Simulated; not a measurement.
# Fe2O3 (R-3c): from the first guess to the electronic structure

Task: find the zero-pressure cell of Fe2O3 (R-3c) and describe its electrons.

Method: DFT PBE, scalar-relativistic, plane waves, PAW.

## Step 1: Starting point

Symmetry: R-3c, No. 167, trigonal system. Conventional cell: a = 5.038 Å, b = 5.038 Å, c = 13.772 Å, α = 90.00°, β = 90.00°, γ = 120.00°. Fe (site symmetry 3) is surrounded by 6 O at 1.95 to 2.12 Å. Around O (site symmetry 2) lie 4 Fe at 1.95 to 2.12 Å.

Coordinates:

```
CELL_PARAMETERS angstrom
2.51900 1.45435 4.59067
-2.51900 1.45435 4.59067
0.00000 -2.90869 4.59067
ATOMIC_POSITIONS crystal
Fe 0.35530 0.35530 0.35530
Fe 0.14470 0.14470 0.14470
Fe 0.64470 0.64470 0.64470
Fe 0.85530 0.85530 0.85530
O 0.55590 0.94410 0.25000
O 0.25000 0.55590 0.94410
O 0.94410 0.25000 0.55590
O 0.44410 0.05590 0.75000
O 0.75000 0.44410 0.05590
O 0.05590 0.75000 0.44410
```

The moments start at Fe 5.00 μB.

## Step 2: Full relaxation

File input.yaml:

```yaml
crystal:
  lattice:
    - [2.519, 1.4543453281, 4.5906666667]
    - [-2.519, 1.4543453281, 4.5906666667]
    - [0.0, -2.9086906562, 4.5906666667]
  atoms:
    - { symbol: Fe, position: [0.3553, 0.3553, 0.3553], spin: 5.0 }
    - { symbol: Fe, position: [0.1447, 0.1447, 0.1447], spin: 5.0 }
    - { symbol: Fe, position: [0.6447, 0.6447, 0.6447], spin: 5.0 }
    - { symbol: Fe, position: [0.8553, 0.8553, 0.8553], spin: 5.0 }
    - { symbol: O, position: [0.5559, 0.9441, 0.25] }
    - { symbol: O, position: [0.25, 0.5559, 0.9441] }
    - { symbol: O, position: [0.9441, 0.25, 0.5559] }
    - { symbol: O, position: [0.4441, 0.0559, 0.75] }
    - { symbol: O, position: [0.75, 0.4441, 0.0559] }
    - { symbol: O, position: [0.0559, 0.75, 0.4441] }
basis:
  ecutwfc: 420
  ecutrho_ratio: 4
kpoints:
  mp_grid: { grid: [6, 6, 6] }
hamiltonian:
  xc: pbe
scf:
  occupations: { method: gaussian, width: 0.05 }
output:
  forces: true
  stress: true
  eigenvalues: true
  populations: true
magnetization:
  spin_polarized: true
relax:
  f_tol: 0.01
  max_steps: 60
  cell: { stress_tol: 0.04 }
```

The run is started by

```
$ dft run input.yaml --threads 2 --pin off --max-ram 5120MiB --backend cpu --events-out ev --progress --plain --runs-dir out
```

The runs that follow: Full relaxation once more, on the mesh of the new cell; Bands and density of states at the final cell.

**Question.** What will these runs give? Wanted: space group; conventional cell; volume; pressure; gap; states at the Fermi level; spin moments in spheres.

The runs gave:

```
                 quantity                                                                        value
              space group                                                               R-3c (No. 167)
        conventional cell  a = 4.773 Å, b = 4.773 Å, c = 13.304 Å, α = 90.00°, β = 90.00°, γ = 120.00°
                   volume                                                                8.749 Å³/atom
                 pressure                                                                    -0.01 GPa
                      gap                                                                 none (metal)
states at the Fermi level      about 7.6 (mean within 0.5 eV; 9.7 at the level itself) per eV per cell
  spin moments in spheres                                                                   Fe 0.86 μB
```

In words: Over the 2 runs shown the cell moved from 10.09 to 8.75 Å³/atom, a change of -13.3 %, where the pressure is zero within 0.01 GPa. Only this one magnetic order is considered here. It comes out metallic; the largest share of the states at the Fermi level is Fe 3d (88 % of the projected weight). A measured lattice constant a of Fe2O3 is 5.0351 Å (quoted in “Strong shape dependence of the Morin transition in alpha-Fe2O3 single-crystalline nanostructures”, 2013, arxiv:1310.0813); the calculated 4.773 Å misses it by -5.2 %. So large a difference can come from the functional (as between layers that it hardly binds), but also from another choice of axes, another phase or a misread value. 2 values of this kind are on record (5.0351 to 5.038 Å); this one was drawn at random. 1 more, off the median of the measured values, is set aside. The calculation is for 0 K without zero-point motion. Against the measured lattice constant c of Fe2O3, 13.7438 Å (powder; quoted in “The Relationship between the Structural Characteristics of α-Fe2O3 Catalysts and Their Lattice Oxygen Reactivity Regarding Hydrogen”, 2023, pmc:10304495), the calculated 13.304 Å is off by -3.2 %. 3 values of this kind are on record (13.7438 to 13.77 Å); this one was drawn at random among those near their median, those with a stated uncertainty first.

**Sources of the measured values.**

From “Strong shape dependence of the Morin transition in alpha-Fe2O3 single-crystalline nanostructures”, 2013, arxiv:1310.0813, for a bulk crystal of Fe2O3: lattice constant a 5.0351 Å.

From “The Relationship between the Structural Characteristics of α-Fe2O3 Catalysts and Their Lattice Oxygen Reactivity Regarding Hydrogen”, 2023, pmc:10304495, for a powder of Fe2O3: lattice constant c 13.7438 ± 0.0001 Å.

Run times: 3 timed runs behind this (inputs of 10 atoms) took 29 s to 3.5 min of wall time each, on 2 threads of AMD EPYC 7B13 (Zen 3). The hosts were shared with other jobs. The program was a development build.
